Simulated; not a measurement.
**ThTe: response to strain**

ThTe is deformed so: equal xy, yz and zx engineering shear strains of -4 %. What stress and forces result, by LAPW, PAW and all-electron datasets made for the crystal?

Computed with an electronic-structure code (DFT PBE, scalar-relativistic, unless a step's input says otherwise).

**1. The starting structure**

The structure is cubic, space group Pm-3m (No. 221). The conventional cell has a = 3.827 Å, b = 3.827 Å, c = 3.827 Å, α = 90.00°, β = 90.00°, γ = 90.00°. Around Th (site symmetry m-3m) lie 8 Te at 3.31 Å. Te (site symmetry m-3m) has 8 Th at 3.31 Å as nearest neighbours.

Coordinates:

```
Th Te
1.0
     3.82700    0.00000    0.00000
     0.00000    3.82700    0.00000
     0.00000    0.00000    3.82700
Th Te
1 1
Direct
  0.00000 0.00000 0.00000
  0.50000 0.50000 0.50000
```

Atoms are numbered in the order of the input: Th1, Te2.

**2. After the deformation**

Space group Pm-3m before, R-3m after.

**3. Full-potential LAPW**

File input.yaml:

```yaml
crystal:
  lattice:
    - [3.827, -0.07654, -0.07654]
    - [-0.07654, 3.827, -0.07654]
    - [-0.07654, -0.07654, 3.827]
  atoms:
    - { symbol: Th, position: [0.0, 0.0, 0.0] }
    - { symbol: Te, position: [0.5, 0.5, 0.5] }
kpoints:
  mp_grid: { grid: [10, 10, 10] }
scf:
  occupations: { method: fermi_dirac, width: 0.05 }
hamiltonian:
  xc: pbe
  pseudopotentials: { kind: all_electron, lapw: { basis_error: 0.00025 } }
output:
  forces: true
  stress: true
  eigenvalues: true
```

The program printed, cut to the lines that bear on the results:

```text
LAPW: plane waves up to 7.286 Å⁻¹, error target 2.5e-4 eV per atom; small_component_spin mean_spin; Te in spheres of 1.603 Å, 24 of its electrons in bands, Dirac shells []; Th in spheres of 1.579 Å, 30 of its electrons in bands, Dirac shells []
[...]
Pseudopotentials: kind: all_electron
Pseudopotential: Th, LAPW, valence charge 30, Koelling and Harmon's equation, gaussian nucleus
Pseudopotential: Te, LAPW, valence charge 24, Koelling and Harmon's equation, gaussian nucleus
Functional definition: PBE
[...]
Crystal: 2 atoms, lattice volume = 55.982 Å³
Basis set: ecut = 202.25483834763648 eV, 371 PW (Γ), exchange–correlation at level 2
Bands: 33, of which v1, the nominal top of the filled ones, is band 27 counted from 1 (26 counted from 0)
Symmetry: 12 space group operations
Space group: R-3m (ITA 166), of the structure as read, at distance tolerance 3.8e-5 Å
k-points: 116 of 1000
[...]
SCF iter   1: F=—  HF=-904189.358393 eV  |F-HF|=—  |Δ(HF+E_count)|=         —  Δρ=1.11e-2  dr2=1.02e-1  ethr=1.88e-4  ⟨swp⟩=2.8  Hψ=25812  notcnv=0
[...]
the basis was enlarged: its passes take 551.1 KiB over the memory plan, 1 of 1 planned eigensolver slots
[...]
SCF iter  10: F=-904189.294434 eV  HF=-904189.294434 eV  |F-HF|=4.40e-8  |Δ(HF+E_count)|=   5.89e-8  Δρ=8.11e-6  dr2=6.08e-8  ethr=3.96e-10  ⟨swp⟩=2.0  Hψ=11644  notcnv=0
[...]
SCF converged after 10 iterations
Free energy (F): -904189.294434 eV
[...]
E sigma→0 (E₀):  -904189.291237 eV
Entropy (-TS):   -0.006394 eV (-3.197 meV/atom)
Fermi energy:    20.078281 eV
[...]
--- Forces (eV/Å), atoms counted from 1 ---
  atom   1  Th    -0.00000000    -0.00000000    -0.00000000
  atom   2  Te     0.00000000    -0.00000000     0.00000000
[...]
--- Stress (GPa, compression-positive) ---
        2.361018       2.770468       2.770468
        2.770468       2.361018       2.770468
        2.770468       2.770468       2.361018
  P = ⅓ Tr σ = 2.3610 GPa (23.610 kbar)
--- Band table (eV; the first three rows and the last of 116) ---
[...]
```

Run time: 17 s. Hardware: 1 thread, shared host.

Read from it: pressure 2.36 GPa; no gap.

**4. PAW on the default files**

input.yaml: that of step 3 with these lines changed.

```diff
@@ -14,3 +14,3 @@
   xc: pbe
-  pseudopotentials: { kind: all_electron, lapw: { basis_error: 0.00025 } }
+  pseudopotentials: { kind: paw }
 output:
@@ -19 +19,2 @@
   eigenvalues: true
+  efg: { contact_densities: true }
```

The program printed, cut to the lines that bear on the results:

```text
Te, Th: output.efg is read without spin–orbit coupling, which moves field gradients at and beside such atoms by some per cent and up to a factor of two; PAW files take it under magnetization.noncollinear and magnetization.spin_orbit
[...]
Pseudopotentials: kind: paw
Pseudopotential: Th, paw, valence charge 12, recommended cutoff 420 eV (normal)
Pseudopotential: Te, paw, valence charge 16, recommended cutoff 420 eV (normal)
[... 1 set-up line as earlier in the session ...]
[...]
Crystal: 2 atoms, lattice volume = 55.982 Å³
Basis set: ecut = 420 eV, 1111 PW (Γ), exchange–correlation on 54×54×54 points (8 copies of the dense FFT grid, shifted against one another)
Bands: 18, of which v1, the nominal top of the filled ones, is band 14 counted from 1 (13 counted from 0)
[... 2 set-up lines as earlier in the session ...]
k-points: 116 of 1000
[...]
  atom   1  Th     0.00000000    -0.00000000    -0.00000000
  atom   2  Te     0.00000000    -0.00000000     0.00000000
[...]
--- Stress (GPa, compression-positive) ---
        2.306714       2.765626       2.765626
        2.765626       2.306714       2.765626
        2.765626       2.765626       2.306714
  P = ⅓ Tr σ = 2.3067 GPa (23.067 kbar)
--- PAW observables at the nuclei: V_zz in 10²¹ V/m², potentials from the cell's mean, atoms counted from 1 ---
  atom   1  Th V_zz =   -10.209593   η = 0.0000   by run symmetry: allowed
            electrostatic potential = -20420.602221 V   contact ρ = 31074705.947644 e/Å³
  atom   2  Te V_zz =    -7.198499   η = 0.0000   by run symmetry: allowed
            electrostatic potential = -8656.180181 V   contact ρ = 1468703.564439 e/Å³
--- Band table (eV; the first three rows and the last of 116) ---
  k-point 0: bands = ["-24.3769", "-21.8307", "-21.8307", "-21.8253", "-21.8177", "-21.8177", "-2.1204", "-2.0169", "-2.0169", "2.5563", "13.6267", "13.6267", "13.6823", "13.6823", "13.7473", "17.0026", "17.1195", "17.1195"]
[...]
```

It took 4.6 s on 1 thread, shared host.

In short: pressure 2.31 GPa; no gap; Vzz Th1 -10.21 (η = 0.00), Te2 -7.20 (η = 0.00) (10²¹ V/m²).

**5. All-electron PAW on datasets made for the crystal**

input.yaml: that of step 4 with these lines changed.

```diff
@@ -14,3 +14,3 @@
   xc: pbe
-  pseudopotentials: { kind: paw }
+  pseudopotentials: { kind: all_electron, datasets: crystal }
 output:
```

The program printed, cut to the lines that bear on the results:

```text
[...]
band count auto-derived: 27 (N_el = 28.0; filled up to band 14; 18 by the electrons, moments and atoms)
Te, Th: output.efg is read without spin–orbit coupling, which moves field gradients at and beside such atoms by some per cent and up to a factor of two; PAW files take it under magnetization.noncollinear and magnetization.spin_orbit
[...]
[... 1 set-up line as earlier in the session ...]
Pseudopotential: Th, paw, valence charge 12, recommended cutoff 280 eV (normal), Koelling and Harmon's equation, gaussian nucleus
Pseudopotential: Te, paw, valence charge 16, recommended cutoff 280 eV (normal), Koelling and Harmon's equation, gaussian nucleus
[... 1 set-up line as earlier in the session ...]
[...]
Crystal: 2 atoms, lattice volume = 55.982 Å³
Basis set: ecut = 280 eV, 599 PW (Γ), exchange–correlation on 48×48×48 points (8 copies of the dense FFT grid, shifted against one another)
[...]
Fermi energy:    20.078167 eV
[...]
  The terms above E_closure are by the made datasets' own strengths, without shells solved beside the bands.
--- Forces (eV/Å), atoms counted from 1 ---
  atom   1  Th     0.00000000     0.00000000     0.00000000
  atom   2  Te    -0.00000000     0.00000000     0.00000000
[...]
--- Stress (GPa, compression-positive) ---
        2.359934       2.770224       2.770224
        2.770224       2.359934       2.770224
        2.770224       2.770224       2.359934
  P = ⅓ Tr σ = 2.3599 GPa (23.599 kbar)
--- PAW observables at the nuclei: V_zz in 10²¹ V/m², potentials from the cell's mean, atoms counted from 1 ---
  atom   1  Th V_zz =   -10.289280   η = 0.0000   by run symmetry: allowed
            electrostatic potential = -20420.824988 V   contact ρ = 31047168.344243 e/Å³
  atom   2  Te V_zz =    -7.178169   η = 0.0000   by run symmetry: allowed
            electrostatic potential = -8656.142528 V   contact ρ = 1468544.680034 e/Å³
--- Band table (eV; the first three rows and the last of 116) ---
[... band rows left out ...]
[...]
```

It took 14 s on 1 thread, shared host.

This run gives: pressure 2.36 GPa; no gap; Vzz Th1 -10.29 (η = 0.00), Te2 -7.18 (η = 0.00) (10²¹ V/m²).

**6. Stress and forces compared**

Stress (GPa, compression positive):

```
          method    xx    yy    zz    yz    xz    xy
            LAPW  2.36  2.36  2.36  2.77  2.77  2.77
             PAW  2.31  2.31  2.31  2.77  2.77  2.77
crystal datasets  2.36  2.36  2.36  2.77  2.77  2.77
```

| method | pressure (GPa) | Vzz Th1 (10²¹ V/m²) | Vzz Te2 (10²¹ V/m²) | SCF cycles, all passes | time |
| --- | --- | --- | --- | --- | --- |
| LAPW | 2.36 | – | – | 10 | 17 s |
| PAW | 2.31 | -10.21 | -7.20 | 6 | 4.6 s |
| crystal datasets | 2.36 | -10.29 | -7.18 | 10 | 14 s |

**7. Results**

| quantity | value |
| --- | --- |
| pressure | LAPW 2.36, PAW 2.31, crystal datasets 2.36 GPa |
| largest shear or deviatoric stress (LAPW) | 2.77 GPa |

What this shows: The largest part of the stress beyond the pressure is 2.77 GPa in size; the atoms are carried along and not relaxed. No run of the undeformed cell stands beside it, so the pressure holds what the given cell had before the change. PAW: stress within 0.05 GPa of LAPW. Crystal datasets: stress within 0.01 GPa of LAPW. Spin-orbit coupling is left out, though the cell holds Th; in elements this heavy it can shift bands and gaps by tenths of an eV.
